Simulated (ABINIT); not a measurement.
Here is an ABINIT 10.8.3 (patched build) calculation.

File run.abi:

```
ndtset 7
getwfk -1
scalecart1 3*0.9795861087
scalecart2 3*0.9864848297
scalecart3 3*0.9932883884
scalecart4 3*1.0000000000
scalecart5 3*1.0066227096
scalecart6 3*1.0131594038
scalecart7 3*1.0196128224

pp_dirpath "./"
pseudos "Zr.GGA_PBE-JTH.xml, B.GGA_PBE-JTH.xml"

acell 3.2880465325 3.2880465325 3.2880465325 Angstrom
rprim
     0.0000000000     0.7071067812     0.7071067812
     0.7071067812     0.0000000000     0.7071067812
     0.7071067812     0.7071067812     0.0000000000
ntypat 2
znucl 40 5
natom 2
typat 1 2
xred
     0.0000000000     0.0000000000     0.0000000000
     0.5000000000     0.5000000000     0.5000000000

ecut 17.0
pawecutdg 34.0
pawxcdev 0

kptopt 1
ngkpt 10 10 10
nshiftk 1
shiftk 0.0 0.0 0.0

ixc -116133

nband 12
occopt 3
tsmear 0.05 eV

nstep 100
tolvrs 1.0e-9

iomode 3
prtwf 1
prtden 0
prteig 0
prtebands 0
```

Potentials or basis: JTH PAW PBE v2.0.

Command:

```sh
$ abinit run.abi > log 2>&1
```

**Question.** What does it give for the bulk modulus?

**Answer.** 172 GPa (rough).

**Question.** Estimate the equilibrium volume.

**Answer.** 14.36 Å³/atom (rough: see the caveat).

Energy against volume, from the lowest point:
| volume (Å³/atom) | energy (meV/atom) |
| --- | --- |
| 11.814 | 282.40 |
| 12.065 | 212.43 |
| 12.317 | 152.67 |
| 12.568 | 102.29 |
| 12.819 | 60.53 |
| 13.071 | 26.64 |
| 13.322 | 0.00 |

Caveat: pressures at fixed basis lie under the slope of the energies; the minimum lies near or beyond the end of the volumes run; the PAW data sets were made with another functional, which shifts forces and pressure a little.

Timing: the PBEsol equation of state behind this (2 atoms in its input) took 83 s (wall time) on one thread of Arm Neoverse V1. The host was shared with other jobs.
